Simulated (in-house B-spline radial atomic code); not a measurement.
**Ho⁹⁺: binding energies from hole states**

How tightly is each shell of Ho⁹⁺ bound, and how much do the other electrons relax when one leaves?

The numbers are computed with in-house B-spline radial atomic code version 1 (Dirac-Hartree-Fock, average of configuration, Fermi nucleus, basis-set limit), except any that are marked as measured or tabulated.

## 1. The atom as given

* element: holmium (Z = 67)
* charge: +9
* electrons: 58
* configuration: [Kr] 4d10 4f9 5s2 5p1
* Hamiltonian: Dirac-Coulomb
* nucleus: Fermi, rms radius 5.202 fm

The outer shells:

[Kr] 4d10 4f9 5s2 5p1
```
[Kr] core
4d [↑↓][↑↓][↑↓][↑↓][↑↓]
4f [↑↓][↑↓][↑ ][↑ ][↑ ][↑ ][↑ ]
5s [↑↓]
5p [↑ ][  ][  ]
```

The boxes draw the filling by Hund's rule, which heavy ions in jj coupling don't follow; these runs average over all states of the configuration.

The run's settings:

```ini
Z = 67
electrons = 58.0
configuration = [Kr] 4d10 4f9 5s2 5p1
hamiltonian = dirac
method = hf
spin_polarised = False
nucleus = fermi
rms_radius = 5.2022
mass_number = 165
atomic_mass = 164.930329116
speed_of_light = 137.035999084
```

This reference run was done before. Its total energy is -12598.564116 hartree, and its levels are (the highest eight at most):

```
orbital  occupation  energy (eV)  <r> (bohr)
  4p3/2           4      -478.33      0.5568
  4d3/2           4      -337.55      0.5836
  4d5/2           6      -329.82      0.5939
  5s1/2           2      -187.56       1.165
  5p1/2    0.333333      -164.17       1.244
  4f5/2     3.85714      -162.27      0.6851
  4f7/2     5.14286      -161.13      0.6915
  5p3/2    0.666667      -156.61       1.300
```

## 2. The 3p3/2 hole

In configurations, a minus sign after the shell means j = l − 1/2 and a plus sign j = l + 1/2; the count of electrons follows.

Changes to the settings of step 1:

```diff
@@ -1,4 +1,4 @@
 Z = 67
-electrons = 58.0
-configuration = [Kr] 4d10 4f9 5s2 5p1
+electrons = 57.0
+configuration = 1s2 2s2 2p6 3s2 3p-2 3p+3 3d10 4s2 4p6 4d10 4f9 5s2 5p1
 hamiltonian = dirac
```

Results of the run (chosen fields of its result record, rounded):

```text
{
  "status": "converged",
  "scf [iteration, energy, orbital gradient]": [
    [1, -12445.2298302, 2.11],
    [2, -12495.8479654, 1.87],
    [3, -12526.056978, 0.389],
    [4, -12528.2210071, 0.135],
    [5, -12528.3009908, 0.0557],
    [6, -12528.3348666, 0.0104],
    [7, -12528.3356924, 0.000731],
    [8, -12528.3356946, 0.000121],
    [9, -12528.3356947, 7.61e-06],
    [10, -12528.3356947, 3.66e-07]
  ],
  "energy [hartree]": {"total": -12528.3356947, "kinetic": 13787.6099774, "nuclear": -30554.1933193, "coulomb": 4490.30087657, "exact_exchange": -252.053229391},
  "breit [hartree]": {"gaunt": 13.4278, "retardation": -1.406898, "frequency_dependence": -0.191842},
  "qed [hartree]": {"self_energy": 9.614921, "uehling": -1.625813, "wichmann_kroll": 0.05529914},
  "recoil [hartree]": 0.02663219,
  "total_with_corrections [hartree]": -12508.4355931,
  "orbitals [hartree, bohr; first row names the columns]": [
    ["name", "occ", "eps", "<r>"],
    ["1s1/2", 2.0, -2065.459, 0.020734],
    ["2s1/2", 2.0, -357.11965, 0.087401],
    ["2p1/2", 2.0, -339.65665, 0.072929],
    ["2p3/2", 4.0, -307.92396, 0.080124],
    ["3s1/2", 2.0, -87.371541, 0.22792],
    ["3p1/2", 2.0, -79.961565, 0.21784],
    ["3p3/2", 3.0, -73.233519, 0.23206],
    ["3d3/2", 4.0, -60.370597, 0.20389],
    ["3d5/2", 6.0, -58.772001, 0.20794],
    ["4s1/2", 2.0, -23.606826, 0.51259],
    ["4p1/2", 2.0, -20.478663, 0.52197],
    ["4p3/2", 4.0, -18.875264, 0.54914],
    ["4d3/2", 4.0, -13.710055, 0.57177],
    ["4d5/2", 6.0, -13.407135, 0.58188],
    ["4f5/2", 3.8571, -7.1858198, 0.64511],
    ["4f7/2", 5.1429, -7.1253333, 0.65205],
    ["5s1/2", 2.0, -7.7395652, 1.1342],
    ["5p1/2", 0.33333, -6.8499606, 1.2035],
    ["5p3/2", 0.66667, -6.5424626, 1.2573]
  ],
  "sum_r [bohr^k]": {"-1": 456.0485, "1": 23.727, "2": 16.54723},
  "energy_minus_base [hartree]": 70.2284213,
  "energy_minus_base_with_corrections [hartree]": 70.1075321
}
```

Wall time 1.4 s (1 thread, shared host).

energy_minus_base is the energy less that of the reference run.

Radial density 4πr²n(r) and radial functions P(r) = rR(r):

```
r (bohr)      4πr²n    3p3/2   4f7/2    5p3/2
 0.00188      13.57   0.0134  0.0000   0.0029
 0.00282      24.27   0.0286  0.0000   0.0061
 0.00425      41.00   0.0604  0.0000   0.0129
 0.00639      62.77   0.1238  0.0000   0.0265
 0.00961      83.70   0.2448  0.0000   0.0524
  0.0145      92.43   0.4594  0.0002   0.0980
  0.0218      84.69   0.7849  0.0008   0.1666
  0.0327      82.74   1.1616  0.0034   0.2433
  0.0492      107.6   1.3442  0.0135   0.2710
  0.0741      115.5   0.8654  0.0485   0.1448
   0.111      91.79  -0.4985  0.1487  -0.1639
   0.168      103.3  -2.0059  0.3869  -0.3921
   0.252      70.71  -2.1244  0.7762  -0.0721
   0.379      50.69  -0.9965  1.1647   0.5297
   0.571      52.84  -0.1907  1.2314   0.3063
   0.859      18.98  -0.0171  0.8836  -0.6988
    1.29      4.940  -0.0015  0.3953  -1.0485
    1.94     0.4677  -0.0001  0.0863  -0.4592
    2.92   0.004008   0.0000  0.0059  -0.0533
    4.40  9.079e-07   0.0000  0.0001  -0.0010
```

Clear maxima of the radial density (full grid of the record): 0.015, 0.060, 0.17, 0.47 bohr.

## 3. The 3d3/2 hole

Changes to the settings of step 2:

```diff
@@ -2,3 +2,3 @@
 electrons = 57.0
-configuration = 1s2 2s2 2p6 3s2 3p-2 3p+3 3d10 4s2 4p6 4d10 4f9 5s2 5p1
+configuration = 1s2 2s2 2p6 3s2 3p6 3d-3 3d+6 4s2 4p6 4d10 4f9 5s2 5p1
 hamiltonian = dirac
```

Results of the run:

```text
{
  "status": "converged",
  "scf [iteration, energy, orbital gradient]": [
    [1, -12457.8451299, 2.1],
    [2, -12508.6621114, 1.8],
    [3, -12539.1243644, 0.382],
    [4, -12541.3050884, 0.135],
    [5, -12541.3848299, 0.0513],
    [6, -12541.4190279, 0.00875],
    [7, -12541.4197416, 0.000739],
    [8, -12541.4197438, 0.000116],
    [9, -12541.419744, 6.92e-06],
    [10, -12541.419744, 3.37e-07]
  ],
  "energy [hartree]": {"total": -12541.4197439, "kinetic": 13801.6450979, "nuclear": -30574.4439173, "coulomb": 4484.04270017, "exact_exchange": -252.663624812},
  "breit [hartree]": {"gaunt": 13.4834, "retardation": -1.422056, "frequency_dependence": -0.2003257},
  "qed [hartree]": {"self_energy": 9.631484, "uehling": -1.625864, "wichmann_kroll": 0.05530408},
  "recoil [hartree]": 0.0267335,
  "total_with_corrections [hartree]": -12521.4710668,
  "orbitals [hartree, bohr; first row names the columns]": [
    ["name", "occ", "eps", "<r>"],
    ["1s1/2", 2.0, -2065.3285, 0.020736],
    ["2s1/2", 2.0, -357.46628, 0.087405],
    ["2p1/2", 2.0, -339.79484, 0.072914],
    ["2p3/2", 4.0, -308.35411, 0.080058],
    ["3s1/2", 2.0, -87.765484, 0.22766],
    ["3p1/2", 2.0, -79.922703, 0.21774],
    ["3p3/2", 4.0, -73.372418, 0.23074],
    ["3d3/2", 3.0, -60.590495, 0.20503],
    ["3d5/2", 6.0, -59.173021, 0.20755],
    ["4s1/2", 2.0, -23.635992, 0.51213],
    ["4p1/2", 2.0, -20.480538, 0.5218],
    ["4p3/2", 4.0, -18.920384, 0.54921],
    ["4d3/2", 4.0, -13.69607, 0.57076],
    ["4d5/2", 6.0, -13.437065, 0.58078],
    ["4f5/2", 3.8571, -7.1535624, 0.64775],
    ["4f7/2", 5.1429, -7.138999, 0.65011],
    ["5s1/2", 2.0, -7.7449512, 1.1334],
    ["5p1/2", 0.33333, -6.8514908, 1.2032],
    ["5p3/2", 0.66667, -6.5506869, 1.2558]
  ],
  "sum_r [bohr^k]": {"-1": 456.3508, "1": 23.73592, "2": 16.53869},
  "energy_minus_base [hartree]": 57.1443721,
  "energy_minus_base_with_corrections [hartree]": 57.0720584
}
```

Run time: 1.3 s. Hardware: 1 thread, shared host.

## 4. The 3d5/2 hole

Changes to the settings of step 3:

```diff
@@ -2,3 +2,3 @@
 electrons = 57.0
-configuration = 1s2 2s2 2p6 3s2 3p6 3d-3 3d+6 4s2 4p6 4d10 4f9 5s2 5p1
+configuration = 1s2 2s2 2p6 3s2 3p6 3d-4 3d+5 4s2 4p6 4d10 4f9 5s2 5p1
 hamiltonian = dirac
```

Results of the run:

```text
{
  "status": "converged",
  "scf [iteration, energy, orbital gradient]": [
    [1, -12459.3674532, 2.1],
    [2, -12510.1476906, 1.79],
    [3, -12540.5636929, 0.386],
    [4, -12542.7392493, 0.135],
    [5, -12542.8193249, 0.0511],
    [6, -12542.8533062, 0.00891],
    [7, -12542.8540635, 0.000737],
    [8, -12542.8540657, 0.000116],
    [9, -12542.8540658, 6.92e-06],
    [10, -12542.8540658, 3.38e-07]
  ],
  "energy [hartree]": {"total": -12542.8540658, "kinetic": 13805.9691046, "nuclear": -30581.5163079, "coulomb": 4485.44804388, "exact_exchange": -252.754906416},
  "breit [hartree]": {"gaunt": 13.51392, "retardation": -1.422235, "frequency_dependence": -0.1995093},
  "qed [hartree]": {"self_energy": 9.627403, "uehling": -1.625826, "wichmann_kroll": 0.05530279},
  "recoil [hartree]": 0.02672804,
  "total_with_corrections [hartree]": -12522.8782785,
  "orbitals [hartree, bohr; first row names the columns]": [
    ["name", "occ", "eps", "<r>"],
    ["1s1/2", 2.0, -2065.2208, 0.020736],
    ["2s1/2", 2.0, -357.38611, 0.08741],
    ["2p1/2", 2.0, -339.87477, 0.072957],
    ["2p3/2", 4.0, -308.17343, 0.080041],
    ["3s1/2", 2.0, -87.743348, 0.22769],
    ["3p1/2", 2.0, -80.179029, 0.21763],
    ["3p3/2", 4.0, -73.222104, 0.23087],
    ["3d3/2", 4.0, -60.622266, 0.20353],
    ["3d5/2", 5.0, -59.105381, 0.20918],
    ["4s1/2", 2.0, -23.633566, 0.51218],
    ["4p1/2", 2.0, -20.497367, 0.52158],
    ["4p3/2", 4.0, -18.909384, 0.54942],
    ["4d3/2", 4.0, -13.732418, 0.571],
    ["4d5/2", 6.0, -13.411926, 0.58028],
    ["4f5/2", 3.8571, -7.1881148, 0.64441],
    ["4f7/2", 5.1429, -7.1144764, 0.65269],
    ["5s1/2", 2.0, -7.7445644, 1.1335],
    ["5p1/2", 0.33333, -6.8534014, 1.2029],
    ["5p3/2", 0.66667, -6.5490951, 1.2561]
  ],
  "sum_r [bohr^k]": {"-1": 456.4564, "1": 23.73506, "2": 16.54079},
  "energy_minus_base [hartree]": 55.7100503,
  "energy_minus_base_with_corrections [hartree]": 55.6648466
}
```

Wall time 1.3 s (1 thread, shared host).

## 5. The 4s hole

Changes to the settings of step 4:

```diff
@@ -2,3 +2,3 @@
 electrons = 57.0
-configuration = 1s2 2s2 2p6 3s2 3p6 3d-4 3d+5 4s2 4p6 4d10 4f9 5s2 5p1
+configuration = 1s2 2s2 2p6 3s2 3p6 3d10 4s1 4p6 4d10 4f9 5s2 5p1
 hamiltonian = dirac
```

Results of the run:

```text
{
  "status": "converged",
  "scf [iteration, energy, orbital gradient]": [
    [1, -12499.959372, 2.01],
    [2, -12546.9303779, 2.0],
    [3, -12574.498064, 0.456],
    [4, -12576.4515834, 0.138],
    [5, -12576.5260365, 0.0483],
    [6, -12576.5561821, 0.00802],
    [7, -12576.5570458, 0.000643],
    [8, -12576.5570489, 0.000124],
    [9, -12576.557049, 6.15e-06],
    [10, -12576.557049, 2.89e-07]
  ],
  "energy [hartree]": {"total": -12576.557049, "kinetic": 13832.6545996, "nuclear": -30682.7779146, "coulomb": 4528.68199379, "exact_exchange": -255.115727784},
  "breit [hartree]": {"gaunt": 13.54556, "retardation": -1.427916, "frequency_dependence": -0.1998949},
  "qed [hartree]": {"self_energy": 9.595028, "uehling": -1.620494, "wichmann_kroll": 0.05512493},
  "recoil [hartree]": 0.0265921,
  "total_with_corrections [hartree]": -12556.5830447,
  "orbitals [hartree, bohr; first row names the columns]": [
    ["name", "occ", "eps", "<r>"],
    ["1s1/2", 2.0, -2063.4488, 0.020736],
    ["2s1/2", 2.0, -355.53504, 0.087457],
    ["2p1/2", 2.0, -337.97363, 0.072976],
    ["2p3/2", 4.0, -306.38952, 0.080099],
    ["3s1/2", 2.0, -86.709922, 0.22884],
    ["3p1/2", 2.0, -79.058173, 0.2187],
    ["3p3/2", 4.0, -72.33464, 0.23196],
    ["3d3/2", 4.0, -59.361364, 0.20504],
    ["3d5/2", 6.0, -57.90899, 0.20917],
    ["4s1/2", 1.0, -23.51045, 0.51822],
    ["4p1/2", 2.0, -20.175858, 0.52612],
    ["4p3/2", 4.0, -18.630449, 0.55426],
    ["4d3/2", 4.0, -13.545547, 0.57776],
    ["4d5/2", 6.0, -13.255765, 0.58774],
    ["4f5/2", 3.8571, -7.0933674, 0.65771],
    ["4f7/2", 5.1429, -7.0478177, 0.66343],
    ["5s1/2", 2.0, -7.7054406, 1.1366],
    ["5p1/2", 0.33333, -6.8282342, 1.2074],
    ["5p3/2", 0.66667, -6.5248166, 1.2607]
  ],
  "sum_r [bohr^k]": {"-1": 457.9677, "1": 23.67072, "2": 16.63044},
  "energy_minus_base [hartree]": 22.0070671,
  "energy_minus_base_with_corrections [hartree]": 21.9600805
}
```

Run time: 1.4 s. Hardware: 1 thread, shared host.

## 6. The 4p1/2 hole

Changes to the settings of step 5:

```diff
@@ -2,3 +2,3 @@
 electrons = 57.0
-configuration = 1s2 2s2 2p6 3s2 3p6 3d10 4s1 4p6 4d10 4f9 5s2 5p1
+configuration = 1s2 2s2 2p6 3s2 3p6 3d10 4s2 4p-1 4p+4 4d10 4f9 5s2 5p1
 hamiltonian = dirac
```

Results of the run:

```text
{
  "status": "converged",
  "scf [iteration, energy, orbital gradient]": [
    [1, -12503.5543882, 2.01],
    [2, -12550.3667569, 1.57],
    [3, -12577.6298528, 0.361],
    [4, -12579.5787085, 0.128],
    [5, -12579.6540478, 0.0475],
    [6, -12579.6842485, 0.0086],
    [7, -12579.685306, 0.000702],
    [8, -12579.6853082, 0.00012],
    [9, -12579.6853083, 7.12e-06],
    [10, -12579.6853083, 3.19e-07]
  ],
  "energy [hartree]": {"total": -12579.6853083, "kinetic": 13836.5108757, "nuclear": -30689.7037233, "coulomb": 4528.94747307, "exact_exchange": -255.439933732},
  "breit [hartree]": {"gaunt": 13.52622, "retardation": -1.424927, "frequency_dependence": -0.1999086},
  "qed [hartree]": {"self_energy": 9.622848, "uehling": -1.624829, "wichmann_kroll": 0.05526688},
  "recoil [hartree]": 0.0266877,
  "total_with_corrections [hartree]": -12559.7039495,
  "orbitals [hartree, bohr; first row names the columns]": [
    ["name", "occ", "eps", "<r>"],
    ["1s1/2", 2.0, -2063.4927, 0.020735],
    ["2s1/2", 2.0, -355.56684, 0.087444],
    ["2p1/2", 2.0, -337.94865, 0.072984],
    ["2p3/2", 4.0, -306.40546, 0.080095],
    ["3s1/2", 2.0, -86.747644, 0.22857],
    ["3p1/2", 2.0, -78.998464, 0.21898],
    ["3p3/2", 4.0, -72.338269, 0.23195],
    ["3d3/2", 4.0, -59.338344, 0.20502],
    ["3d5/2", 6.0, -57.904641, 0.20917],
    ["4s1/2", 2.0, -23.309298, 0.51579],
    ["4p1/2", 1.0, -20.363127, 0.52453],
    ["4p3/2", 4.0, -18.726564, 0.55364],
    ["4d3/2", 4.0, -13.441261, 0.57893],
    ["4d5/2", 6.0, -13.283259, 0.58739],
    ["4f5/2", 3.8571, -7.0573274, 0.65962],
    ["4f7/2", 5.1429, -7.0540518, 0.6632],
    ["5s1/2", 2.0, -7.7191814, 1.1373],
    ["5p1/2", 0.33333, -6.8120694, 1.2115],
    ["5p3/2", 0.66667, -6.528493, 1.2602]
  ],
  "sum_r [bohr^k]": {"-1": 458.0711, "1": 23.66517, "2": 16.6212},
  "energy_minus_base [hartree]": 18.8788078,
  "energy_minus_base_with_corrections [hartree]": 18.8391756
}
```

It took 1.4 s on 1 thread, shared host.

## 7. The 4p3/2 hole

Changes to the settings of step 6:

```diff
@@ -2,3 +2,3 @@
 electrons = 57.0
-configuration = 1s2 2s2 2p6 3s2 3p6 3d10 4s2 4p-1 4p+4 4d10 4f9 5s2 5p1
+configuration = 1s2 2s2 2p6 3s2 3p6 3d10 4s2 4p-2 4p+3 4d10 4f9 5s2 5p1
 hamiltonian = dirac
```

Results of the run:

```text
{
  "status": "converged",
  "scf [iteration, energy, orbital gradient]": [
    [1, -12505.8708653, 2.0],
    [2, -12552.1444563, 1.53],
    [3, -12579.1697443, 0.358],
    [4, -12581.0858382, 0.128],
    [5, -12581.1603761, 0.0478],
    [6, -12581.1898553, 0.00899],
    [7, -12581.1908693, 0.000683],
    [8, -12581.1908715, 0.000118],
    [9, -12581.1908717, 7.24e-06],
    [10, -12581.1908717, 3.13e-07]
  ],
  "energy [hartree]": {"total": -12581.1908717, "kinetic": 13841.5976805, "nuclear": -30698.2356242, "coulomb": 4531.00415208, "exact_exchange": -255.557080041},
  "breit [hartree]": {"gaunt": 13.54306, "retardation": -1.425019, "frequency_dependence": -0.1977332},
  "qed [hartree]": {"self_energy": 9.62105, "uehling": -1.625125, "wichmann_kroll": 0.05527817},
  "recoil [hartree]": 0.02666226,
  "total_with_corrections [hartree]": -12561.1926989,
  "orbitals [hartree, bohr; first row names the columns]": [
    ["name", "occ", "eps", "<r>"],
    ["1s1/2", 2.0, -2063.3898, 0.020735],
    ["2s1/2", 2.0, -355.50537, 0.087446],
    ["2p1/2", 2.0, -337.92755, 0.072974],
    ["2p3/2", 4.0, -306.32298, 0.080103],
    ["3s1/2", 2.0, -86.698749, 0.22861],
    ["3p1/2", 2.0, -79.014046, 0.21871],
    ["3p3/2", 4.0, -72.261239, 0.23226],
    ["3d3/2", 4.0, -59.306518, 0.20506],
    ["3d5/2", 6.0, -57.845815, 0.2092],
    ["4s1/2", 2.0, -23.292928, 0.51578],
    ["4p1/2", 2.0, -20.254952, 0.52596],
    ["4p3/2", 3.0, -18.736437, 0.55331],
    ["4d3/2", 4.0, -13.54287, 0.57802],
    ["4d5/2", 6.0, -13.190053, 0.58857],
    ["4f5/2", 3.8571, -7.0777938, 0.65921],
    ["4f7/2", 5.1429, -7.012272, 0.66585],
    ["5s1/2", 2.0, -7.7167376, 1.1378],
    ["5p1/2", 0.33333, -6.829112, 1.2075],
    ["5p3/2", 0.66667, -6.5174634, 1.2627]
  ],
  "sum_r [bohr^k]": {"-1": 458.1984, "1": 23.6557, "2": 16.61704},
  "energy_minus_base [hartree]": 17.3732444,
  "energy_minus_base_with_corrections [hartree]": 17.3504262
}
```

It took 1.4 s on 1 thread, shared host.

## 8. Results

| hole | ΔSCF (eV) | with Breit, QED, recoil (eV) | −ε of the parent (eV) | −ε less ΔSCF (eV) |
| --- | --- | --- | --- | --- |
| 3p3/2 | 1911.01 | 1907.72 | 1931.52 | 20.51 |
| 3d3/2 | 1554.98 | 1553.01 | 1577.73 | 22.75 |
| 3d5/2 | 1515.95 | 1514.72 | 1538.27 | 22.32 |
| 4s | 598.84 | 597.56 | 605.24 | 6.39 |
| 4p1/2 | 513.72 | 512.64 | 519.95 | 6.23 |
| 4p3/2 | 472.75 | 472.13 | 478.33 | 5.58 |

**Reading.** Relaxation of the remaining electrons brings each binding energy under −ε, by 20.5 eV for 3p3/2 and 5.58 eV for 4p3/2. The spin-orbit splitting of the 3d hole is 38.29 eV with those corrections. Two partly filled shells share a symmetry and can mix in the average, which may lower the energy, in these hole states: 3p3/2; 4p1/2; 4p3/2. Values are for the free ion, measured from the vacuum level.
